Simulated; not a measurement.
# MgO: Zr on a Mg site

Aim: put Zr on a Mg site into a supercell of MgO (P6_3mc host), relax it, and see where its spin, its levels and any extra charge sit.

Program: an electronic-structure code. Level of theory: DFT PBE, scalar-relativistic, plane waves, PAW. These are calculated values, not measurements.

## 1. The structure to begin with

It takes space group P6_3mc (No. 186, hexagonal). Conventional cell: a = 3.308 Å, b = 3.308 Å, c = 4.983 Å, α = 90.00°, β = 90.00°, γ = 120.00°. Around Mg (site symmetry 3m) lie 4 O at 1.97 to 1.99 Å. O (site symmetry 3m) is surrounded by 4 Mg at 1.97 to 1.99 Å.

As a file:

```cif
data_structure
_symmetry_space_group_name_H-M 'P 1'
_symmetry_Int_Tables_number 1
_cell_length_a 7.5930
_cell_length_b 7.5930
_cell_length_c 11.1042
_cell_angle_alpha 107.127
_cell_angle_beta 107.127
_cell_angle_gamma 97.971
_cell_volume 566.59
loop_
_atom_site_label
_atom_site_type_symbol
_atom_site_fract_x
_atom_site_fract_y
_atom_site_fract_z
_atom_site_occupancy
Mg1 Mg 0.99892 0.83225 0.83333 1
Mg2 Mg 0.49892 0.33225 0.83333 1
Mg3 Mg 0.16559 0.49892 0.66667 1
Mg4 Mg 0.66559 0.99892 0.66667 1
Mg5 Mg 0.33225 0.16559 0.50000 1
Mg6 Mg 0.83225 0.66559 0.50000 1
Mg7 Mg 0.49892 0.83225 0.33333 1
Mg8 Mg 0.99892 0.33225 0.33333 1
Mg9 Mg 0.66559 0.49892 0.16667 1
Mg10 Mg 0.16559 0.99892 0.16667 1
Mg11 Mg 0.83225 0.16559 0.00000 1
Mg12 Mg 0.33225 0.66559 0.00000 1
Mg13 Mg 0.58225 0.74892 0.83333 1
Mg14 Mg 0.08225 0.24892 0.83333 1
Mg15 Mg 0.74892 0.41559 0.66667 1
Mg16 Mg 0.24892 0.91559 0.66667 1
Mg17 Mg 0.91559 0.08225 0.50000 1
Mg18 Mg 0.41559 0.58225 0.50000 1
Mg19 Mg 0.08225 0.74892 0.33333 1
Mg20 Mg 0.58225 0.24892 0.33333 1
Mg21 Mg 0.24892 0.41559 0.16667 1
Mg22 Mg 0.74892 0.91559 0.16667 1
Mg23 Mg 0.41559 0.08225 0.00000 1
Mg24 Mg 0.91559 0.58225 0.00000 1
O1 O 0.79878 0.63211 0.83333 1
O2 O 0.29878 0.13211 0.83333 1
O3 O 0.96545 0.29878 0.66667 1
O4 O 0.46545 0.79878 0.66667 1
O5 O 0.13211 0.96545 0.50000 1
O6 O 0.63211 0.46545 0.50000 1
O7 O 0.29878 0.63211 0.33333 1
O8 O 0.79878 0.13211 0.33333 1
O9 O 0.46545 0.29878 0.16667 1
O10 O 0.96545 0.79878 0.16667 1
O11 O 0.63211 0.96545 0.00000 1
O12 O 0.13211 0.46545 0.00000 1
O13 O 0.38211 0.54878 0.83333 1
O14 O 0.88211 0.04878 0.83333 1
O15 O 0.54878 0.21545 0.66667 1
O16 O 0.04878 0.71545 0.66667 1
O17 O 0.71545 0.88211 0.50000 1
O18 O 0.21545 0.38211 0.50000 1
O19 O 0.88211 0.54878 0.33333 1
O20 O 0.38211 0.04878 0.33333 1
O21 O 0.04878 0.21545 0.16667 1
O22 O 0.54878 0.71545 0.16667 1
O23 O 0.21545 0.88211 0.00000 1
O24 O 0.71545 0.38211 0.00000 1
```

The runs take a perfect supercell of 48 atoms; the defect goes to fractional position (0.999, 0.832, 0.833).

## 2. The perfect supercell

input.yaml reads:

```yaml
crystal:
  lattice:
    - [-4.96168, 2.864628, -4.982882]
    - [4.96168, -2.864628, -4.982882]
    - [-4.96168, -8.593883, 4.982881]
  atoms:
    - { symbol: Mg, position: [0.99892, 0.832254, 0.833333] }
    - { symbol: Mg, position: [0.49892, 0.332254, 0.833333] }
    - { symbol: Mg, position: [0.165586, 0.49892, 0.666667] }
    - { symbol: Mg, position: [0.665586, 0.99892, 0.666667] }
    - { symbol: Mg, position: [0.332253, 0.165587, 0.5] }
    - { symbol: Mg, position: [0.832253, 0.665587, 0.5] }
    - { symbol: Mg, position: [0.49892, 0.832254, 0.333333] }
    - { symbol: Mg, position: [0.99892, 0.332254, 0.333333] }
    - { symbol: Mg, position: [0.665586, 0.49892, 0.166667] }
    - { symbol: Mg, position: [0.165586, 0.99892, 0.166667] }
    - { symbol: Mg, position: [0.832253, 0.165587, 0.0] }
    - { symbol: Mg, position: [0.332253, 0.665587, 0.0] }
    - { symbol: Mg, position: [0.582254, 0.74892, 0.833333] }
    - { symbol: Mg, position: [0.082254, 0.24892, 0.833333] }
    - { symbol: Mg, position: [0.74892, 0.415586, 0.666667] }
    - { symbol: Mg, position: [0.24892, 0.915586, 0.666667] }
    - { symbol: Mg, position: [0.915587, 0.082253, 0.5] }
    - { symbol: Mg, position: [0.415587, 0.582253, 0.5] }
    - { symbol: Mg, position: [0.082254, 0.74892, 0.333333] }
    - { symbol: Mg, position: [0.582254, 0.24892, 0.333333] }
    - { symbol: Mg, position: [0.24892, 0.415586, 0.166667] }
    - { symbol: Mg, position: [0.74892, 0.915586, 0.166667] }
    - { symbol: Mg, position: [0.415587, 0.082253, 0.0] }
    - { symbol: Mg, position: [0.915587, 0.582253, 0.0] }
    - { symbol: O, position: [0.79878, 0.632114, 0.833333] }
    - { symbol: O, position: [0.29878, 0.132114, 0.833333] }
    - { symbol: O, position: [0.965446, 0.29878, 0.666667] }
    - { symbol: O, position: [0.465446, 0.79878, 0.666667] }
    - { symbol: O, position: [0.132113, 0.965447, 0.5] }
    - { symbol: O, position: [0.632113, 0.465447, 0.5] }
    - { symbol: O, position: [0.29878, 0.632114, 0.333333] }
    - { symbol: O, position: [0.79878, 0.132114, 0.333333] }
    - { symbol: O, position: [0.465446, 0.29878, 0.166667] }
    - { symbol: O, position: [0.965446, 0.79878, 0.166667] }
    - { symbol: O, position: [0.632113, 0.965447, 0.0] }
    - { symbol: O, position: [0.132113, 0.465447, 0.0] }
    - { symbol: O, position: [0.382114, 0.54878, 0.833333] }
    - { symbol: O, position: [0.882114, 0.04878, 0.833333] }
    - { symbol: O, position: [0.54878, 0.215446, 0.666667] }
    - { symbol: O, position: [0.04878, 0.715446, 0.666667] }
    - { symbol: O, position: [0.715447, 0.882113, 0.5] }
    - { symbol: O, position: [0.215447, 0.382113, 0.5] }
    - { symbol: O, position: [0.882114, 0.54878, 0.333333] }
    - { symbol: O, position: [0.382114, 0.04878, 0.333333] }
    - { symbol: O, position: [0.04878, 0.215446, 0.166667] }
    - { symbol: O, position: [0.54878, 0.715446, 0.166667] }
    - { symbol: O, position: [0.215447, 0.882113, 0.0] }
    - { symbol: O, position: [0.715447, 0.382113, 0.0] }
basis:
  ecutwfc: 420
  fft_grid_basis: typed
kpoints:
  mp_grid: { grid: [2, 2, 2] }
hamiltonian:
  xc: pbe
  pseudopotentials: { kind: paw }
scf:
  occupations: { method: gaussian, width: 0.05 }
output:
  forces: true
  stress: false
  eigenvalues: true
  bader: false
  write_density: true
  volumetric_format: npy
```

Launch:

```sh
> dft run input.yaml --threads 4 --pin off --max-ram 10240MiB --backend cpu --events-out ev --progress --plain --runs-dir out
```

Output, cut to the lines that bear on the results:

```text
Warning: the atoms were moved onto the symmetric positions of the space group found under crystal.symmetry.tolerance 1.0e-5 (fractional; no operation is sought that the atoms, as they stand in a round, miss by more than twice it, and no atom is moved by as much as it), and the run uses [...]
Warning: RAYON_NUM_THREADS=4 ignored (pool sized by the plan → 4); use --threads N
[...]
Pseudopotentials: kind: paw
Pseudopotential: Mg, paw, valence charge 10, recommended cutoff 420 eV (normal), Mg.paw
Pseudopotential: O, paw, valence charge 6, recommended cutoff 420 eV (normal), O.paw
Functional definition: PBE
[...]
Crystal: 48 atoms, lattice volume = 566.588 Å³
Basis set: ecut = 420 eV, 11139 PW (Γ), exchange–correlation on 108×108×150 points (8 copies of the dense FFT grid, shifted against one another)
[...]
SCF iter   1: F=—  HF=-59855.888221 eV  |F-HF|=—  |Δ(HF+E_count)|=         —  Δρ=9.95e-4  dr2=4.29e-3  ethr=1.77e-3  ⟨swp⟩=5.4  Hψ=4830  notcnv=0  defer=75
[...]
SCF iter   6: F=-59855.887094 eV  HF=-59855.887094 eV  |F-HF|=1.07e-8  |Δ(HF+E_count)|=   4.05e-8  Δρ=1.93e-6  dr2=1.55e-8  ethr=2.60e-11  ⟨swp⟩=9.4  Hψ=4466  notcnv=0
[...]
SCF converged after 6 iterations
Free energy (F): -59855.887094 eV
[...]
E sigma→0 (E₀):  -59855.887094 eV
Fermi energy:    6.817309 eV
[...]
--- Forces (eV/Å), atoms counted from 1 ---
  atom   1  Mg     0.00010558    -0.00006096     0.00772912
  atom   2  Mg     0.00010558    -0.00006096     0.00772912
  atom   3  Mg     0.00010558    -0.00006096     0.00772912
  atom   4  Mg     0.00010558    -0.00006096     0.00772912
  atom   5  Mg     0.00010558    -0.00006096     0.00772912
  atom   6  Mg     0.00010558    -0.00006096     0.00772912
  atom   7  Mg     0.00010558    -0.00006096     0.00772912
  atom   8  Mg     0.00010558    -0.00006096     0.00772912
[...]
--- Band table (eV; the first three rows and the last of 5) ---
[...]
```

Run time: 4.4 s. Hardware: 4 threads of Intel Xeon 6975P-C (Granite Rapids), shared host; peak memory 2.6 GiB.

## 3. Relaxing the defect cell

Atoms within 3.2 Å of the site are nudged at random by about 0.03 Å, and the nearest get small starting moments, so that symmetry and spin can break.

Changes to input.yaml since step 2:

```diff
@@ -6,3 +6,3 @@
   atoms:
-    - { symbol: Mg, position: [0.99892, 0.832254, 0.833333] }
+    - { symbol: Zr, position: [0.997520477, 0.8395445103, 0.8317266693], spin: 0.5 }
     - { symbol: Mg, position: [0.49892, 0.332254, 0.833333] }
@@ -18,6 +18,6 @@
     - { symbol: Mg, position: [0.332253, 0.665587, 0.0] }
-    - { symbol: Mg, position: [0.582254, 0.74892, 0.833333] }
-    - { symbol: Mg, position: [0.082254, 0.24892, 0.833333] }
-    - { symbol: Mg, position: [0.74892, 0.415586, 0.666667] }
-    - { symbol: Mg, position: [0.24892, 0.915586, 0.666667] }
+    - { symbol: Mg, position: [0.5802903169, 0.7470038394, 0.8314374571] }
+    - { symbol: Mg, position: [0.0796310962, 0.254620404, 0.8406928683] }
+    - { symbol: Mg, position: [0.7557774813, 0.4136758261, 0.6674761057] }
+    - { symbol: Mg, position: [0.2609799765, 0.9164878489, 0.666764871] }
     - { symbol: Mg, position: [0.915587, 0.082253, 0.5] }
@@ -28,6 +28,6 @@
     - { symbol: Mg, position: [0.74892, 0.915586, 0.166667] }
-    - { symbol: Mg, position: [0.415587, 0.082253, 0.0] }
-    - { symbol: Mg, position: [0.915587, 0.582253, 0.0] }
-    - { symbol: O, position: [0.79878, 0.632114, 0.833333] }
-    - { symbol: O, position: [0.29878, 0.132114, 0.833333] }
+    - { symbol: Mg, position: [0.4135820611, 0.0790911177, -0.0032462571] }
+    - { symbol: Mg, position: [0.9080644748, 0.5763128003, -0.0013691202] }
+    - { symbol: O, position: [0.797219166, 0.6336718905, 0.8279411938], spin: 0.5 }
+    - { symbol: O, position: [0.2952216498, 0.1287948356, 0.8303832354] }
     - { symbol: O, position: [0.965446, 0.29878, 0.666667] }
@@ -43,5 +43,5 @@
     - { symbol: O, position: [0.382114, 0.54878, 0.833333] }
-    - { symbol: O, position: [0.882114, 0.04878, 0.833333] }
+    - { symbol: O, position: [0.8803474179, 0.0539186711, 0.8313681452], spin: 0.5 }
     - { symbol: O, position: [0.54878, 0.215446, 0.666667] }
-    - { symbol: O, position: [0.04878, 0.715446, 0.666667] }
+    - { symbol: O, position: [0.0420644923, 0.7233992595, 0.6706207695], spin: 0.5 }
     - { symbol: O, position: [0.715447, 0.882113, 0.5] }
@@ -52,4 +52,6 @@
     - { symbol: O, position: [0.54878, 0.715446, 0.166667] }
-    - { symbol: O, position: [0.215447, 0.882113, 0.0] }
+    - { symbol: O, position: [0.2223443365, 0.881954777, 0.0022965299], spin: 0.5 }
     - { symbol: O, position: [0.715447, 0.382113, 0.0] }
+magnetization:
+  spin_polarized: true
 basis:
@@ -67,5 +69,10 @@
   stress: false
-  eigenvalues: true
+  eigenvalues: false
   bader: false
-  write_density: true
+  write_density: false
   volumetric_format: npy
+  populations: true
+relax:
+  adjacent_minimum: "off"
+  max_steps: 30
+  f_tol: 0.05
```

Launch:

```sh
> dft run input.yaml --threads 4 --pin off --max-ram 10240MiB --backend cpu --events-out ev --progress --plain --runs-dir out
```

Output:

```text
settings of this run that can trade accuracy for cost: output.eigenvalues: false. Do not mix this run's numbers with those of runs without the same settings; the input reference describes each key
Warning: RAYON_NUM_THREADS=4 ignored (pool sized by the plan → 4); use --threads N
Engine: dft, x86_64-unknown-linux-gnu
[... 1 set-up line as earlier in the session ...]
Pseudopotential: Zr, paw, valence charge 12, recommended cutoff 420 eV (normal), Zr.paw
[... 3 set-up lines as earlier in the session ...]
  parameter kappa = 0.804
  parameter beta = 0.06672455060314922
  exchange = pbe_x(kappa = kappa, mu = beta*pi^2/3)
  correlation = pbe_c(beta = beta)
Crystal: 48 atoms, lattice volume = 566.588 Å³
Basis set: ecut = 420 eV, 11139 PW (Γ), exchange–correlation on 108×108×150 points (8 copies of the dense FFT grid, shifted against one another)
Bands: 243, of which v1, the nominal top of the filled ones, is band 193 counted from 1 (192 counted from 0)
Symmetry: 1 space group operations
Space group: P1 (ITA 1), of the structure as read, at distance tolerance 8.3e-5 Å
Magnetic group: BNS 1.1 (UNI 1), of the structure as read, at distance tolerance 8.3e-5 Å
k-points: 8
Non-local potential: Zr, projectors of the file, l = 0: 3, l = 1: 2, l = 2: 2, l = 3: 2
Non-local potential: Mg, projectors of the file, l = 0: 3, l = 1: 2, l = 2: 1
Non-local potential: O, projectors of the file, l = 0: 2, l = 1: 2, l = 2: 1
PAW form: soft (Blöchl's): semilocal exchange-correlation on the pseudo side does not see the compensation charge
PAW one-centre angular grid: Zr, 590 points (default); XC on 64 Gauss nodes
PAW one-centre angular grid: Mg, 110 points (default); XC on 64 Gauss nodes
PAW one-centre angular grid: O, 110 points (default); XC on 64 Gauss nodes
Initial density: superposition of atomic densities (chi_scale 0.1, normalization cell, long waves kept (reshape's long-wave potential 0.13 eV rms))
Starting moments: Σ|m| = 2.5 μB on 5 of 48 sites
Initial wavefunctions: pseudopotential atomic-orbital guess
Functional: x = pbe(κ = 0.804, μ = 0.2195149727645171), c = pbe(β = 0.06672455060314922)
SCF iter   1: F=—  HF=-62109.057532 eV  |F-HF|=—  |Δ(HF+E_count)|=         —  Δρ=3.94e-2 (↑3.94e-2 ↓3.50e-2)  dr2=2.47e1  dr2_m=6.53e-1  M=0.243 μB ∫|m|=0.488 μB  β_m=0.30  ethr=3.10e-3  ⟨swp⟩=6.0  Hψ=14572  notcnv=0  defer=38
Mixer restart at iter 1: flushing history
preconditioner: auto → Kerker (q_TF=auto, 2.559 Å⁻¹)  [metal: Δε(μ)=0.009 eV  Ē_g=10.370 eV  σ=0.050 eV  W_gap=0.10  n_scr=168 (ndim 8)  ℏωp=18.8 eV  f_vac=0.000  D(μ)=6.43/eV (n_scr^D=32)]
spin=Collinear: Kerker preconditioning applied to the charge; magnetization (m = ρ↑ − ρ↓) channel mixes plain (no charge-response kernel on spin).
SCF iter   2: F=—  HF=-62107.778835 eV  |F-HF|=—  |Δ(HF+E_count)|=    1.28e0  Δρ=2.70e-2 (↑2.70e-2 ↓2.62e-2)  dr2=1.33e1  dr2_m=3.46e-1  M=0.249 μB ∫|m|=0.425 μB  β_m=0.63  ethr=3.10e-3  ⟨swp⟩=2.0  Hψ=4588  notcnv=0  defer=682
preconditioner: auto → Resta (q_TF=auto, 2.559 Å⁻¹)  ε∞=3.5  [insulator: Δε(μ)=0.242 eV  Ē_g=13.364 eV  σ=0.050 eV  W_gap=0.58  n_scr=168 (ndim 8)  ℏωp=21.3 eV  f_vac=0.000  D(μ)=8.44/eV (n_scr^D=32)  ε∞_Penn≈3.5]
spin=Collinear: Resta preconditioning applied to the charge; magnetization (m = ρ↑ − ρ↓) channel mixes plain (no charge-response kernel on spin).
SCF iter   3: F=—  HF=-62111.756548 eV  |F-HF|=—  |Δ(HF+E_count)|=    3.98e0  Δρ=6.88e-3 (↑6.84e-3 ↓6.88e-3)  dr2=1.34e0  dr2_m=1.32e-2  M=0.248 μB ∫|m|=0.311 μB  β_m=0.75  ethr=3.10e-3  ⟨swp⟩=2.0  Hψ=6710  notcnv=0  defer=682
SCF iter   4: F=—  HF=-62111.971292 eV  |F-HF|=—  |Δ(HF+E_count)|=   2.15e-1  Δρ=2.61e-3 (↑2.61e-3 ↓2.42e-3)  dr2=1.18e-1  dr2_m=1.51e-3  M=0.278 μB ∫|m|=0.363 μB  β_m=0.80  ethr=3.47e-4  ⟨swp⟩=2.1  Hψ=5870  notcnv=0  defer=675
[... 116 lines left out ...]
    - { symbol: Mg, position: [0.08172537450210521, 0.7476758249217631, 0.33377515872476965] }
    - { symbol: Mg, position: [0.5812771016909146, 0.24717686535503827, 0.3325364674315697] }
    - { symbol: Mg, position: [0.2506111763302682, 0.41691807897804667, 0.16821267048150781] }
    - { symbol: Mg, position: [0.7484873956617939, 0.915252738274269, 0.1684508191373871] }
    - { symbol: Mg, position: [0.4278664011284799, 0.08513861720706856, 0.005677325838265496] }
    - { symbol: Mg, position: [0.9130117807688924, 0.5809217303860226, 0.0018769065394197426] }
    - { symbol: O, position: [0.8090899914968803, 0.6383226102735249, 0.833072682553656] }
    - { symbol: O, position: [0.2806609076522307, 0.11590368905023973, 0.8331861840866284] }
    - { symbol: O, position: [0.9622128783508151, 0.2999912904846929, 0.6635626711290388] }
    - { symbol: O, position: [0.4711749822199911, 0.7963745169480836, 0.6661523153064449] }
    - { symbol: O, position: [0.1335467471595021, 0.967356234275059, 0.4988799409338389] }
    - { symbol: O, position: [0.6282214544172132, 0.46232633036886583, 0.49898434870854014] }
    - { symbol: O, position: [0.29890659241350126, 0.6333440323958989, 0.3339361315965529] }
    - { symbol: O, position: [0.7984289691498963, 0.13283076911818958, 0.33283591419263] }
    - { symbol: O, position: [0.467738339382589, 0.30161823449687203, 0.16739018304913839] }
    - { symbol: O, position: [0.9623642933879323, 0.7968620933435399, 0.16759522907317542] }
    - { symbol: O, position: [0.6379164921737603, 0.9636238298712102, 0.0005021751383139789] }
    - { symbol: O, position: [0.13217999774556247, 0.47011242625927097, 0.003208991697071978] }
    - { symbol: O, position: [0.38095741888073786, 0.5370935473991486, 0.8333800225464341] }
    - { symbol: O, position: [0.886512980533111, 0.06094583183740231, 0.8336849977331366] }
    - { symbol: O, position: [0.5455008089417911, 0.21308820390297128, 0.66894316615229] }
    - { symbol: O, position: [0.037579642833857785, 0.7086141260614403, 0.6464876828238296] }
    - { symbol: O, position: [0.7144119510781465, 0.8839317970315413, 0.4986667314369686] }
    - { symbol: O, position: [0.21422319150158142, 0.3826776160680841, 0.49932362535720287] }
    - { symbol: O, position: [0.8798047783359135, 0.5474035898871669, 0.32908531380146283] }
    - { symbol: O, position: [0.3840169336450737, 0.051567014678875284, 0.33714520163300643] }
    - { symbol: O, position: [0.04908342679979062, 0.21887416818540542, 0.16812327641960695] }
    - { symbol: O, position: [0.5479237164826292, 0.7168265144126638, 0.16729481053505288] }
    - { symbol: O, position: [0.2229171943162418, 0.8952245700602446, 0.019377881083588122] }
    - { symbol: O, position: [0.7102992014761846, 0.3780952966491191, -0.0024497080302927077] }
--- Löwdin populations: 48 sites ---
  site symbol       q [e]    m [muB]
     0     Zr     11.1589     0.8465
     1     Mg      8.4861     0.0014
     2     Mg      8.5019     0.0258
     3     Mg      8.4733     0.0002
     4     Mg      8.4796    -0.0004
     5     Mg      8.4740     0.0041
     6     Mg      8.4787     0.0003
     7     Mg      8.4785     0.0002
     8     Mg      8.4796    -0.0004
     9     Mg      8.4737     0.0039
    10     Mg      8.4731     0.0003
    11     Mg      8.5016     0.0254
    12     Mg      8.5016     0.0271
    13     Mg      8.4784     0.0084
    14     Mg      8.4767     0.0037
    15     Mg      8.4833     0.0127
    16     Mg      8.4787     0.0007
    17     Mg      8.4806     0.0008
    18     Mg      8.4798     0.0005
    19     Mg      8.4800     0.0006
    20     Mg      8.4787     0.0007
    21     Mg      8.4807     0.0008
    22     Mg      8.4834     0.0126
    23     Mg      8.4763     0.0036
    24      O      7.1642     0.0200
    25      O      7.3172     0.0113
    26      O      7.4033     0.0062
    27      O      7.4029     0.0076
    28      O      7.4049     0.0013
    29      O      7.4043     0.0018
    30      O      7.4046     0.0005
    31      O      7.4046     0.0005
    32      O      7.4047     0.0013
    33      O      7.4045     0.0018
    34      O      7.4026     0.0076
    35      O      7.4036     0.0062
    36      O      7.3886     0.0160
    37      O      7.1648     0.0344
    38      O      7.4017     0.0028
    39      O      7.1033     0.0152
    40      O      7.4033     0.0017
    41      O      7.4065     0.0019
    42      O      7.4084     0.0006
    43      O      7.4084     0.0006
    44      O      7.4037     0.0016
    45      O      7.4064     0.0019
    46      O      7.1085     0.0177
    47      O      7.4020     0.0029
  spilling = 0.008383 (of n_electrons = 386.000000)
settings of this run that can trade accuracy for cost: output.eigenvalues: false. Do not mix this run's numbers with those of runs without the same settings; the input reference describes each key
```

It took 6.1 min on 4 threads of Intel Xeon 6975P-C (Granite Rapids), shared host; peak memory 3.6 GiB.

```
step  energy from step 1 (eV)  largest force component (eV/Å)
   1                    0.000                           2.069
   2                   -0.635                           0.854
   3                   -0.847                           0.895
   4                   -0.959                           0.264
   5                   -0.948                           0.529
   6                   -0.973                           0.111
   7                   -0.974                           0.264
   8                   -0.992                           0.131
   9                   -1.005                           0.144
  10                   -0.982                           0.449
  11                   -1.019                           0.095
  12                   -1.016                           0.140
  13                   -1.021                           0.033
```

[end of part 1 of 4]
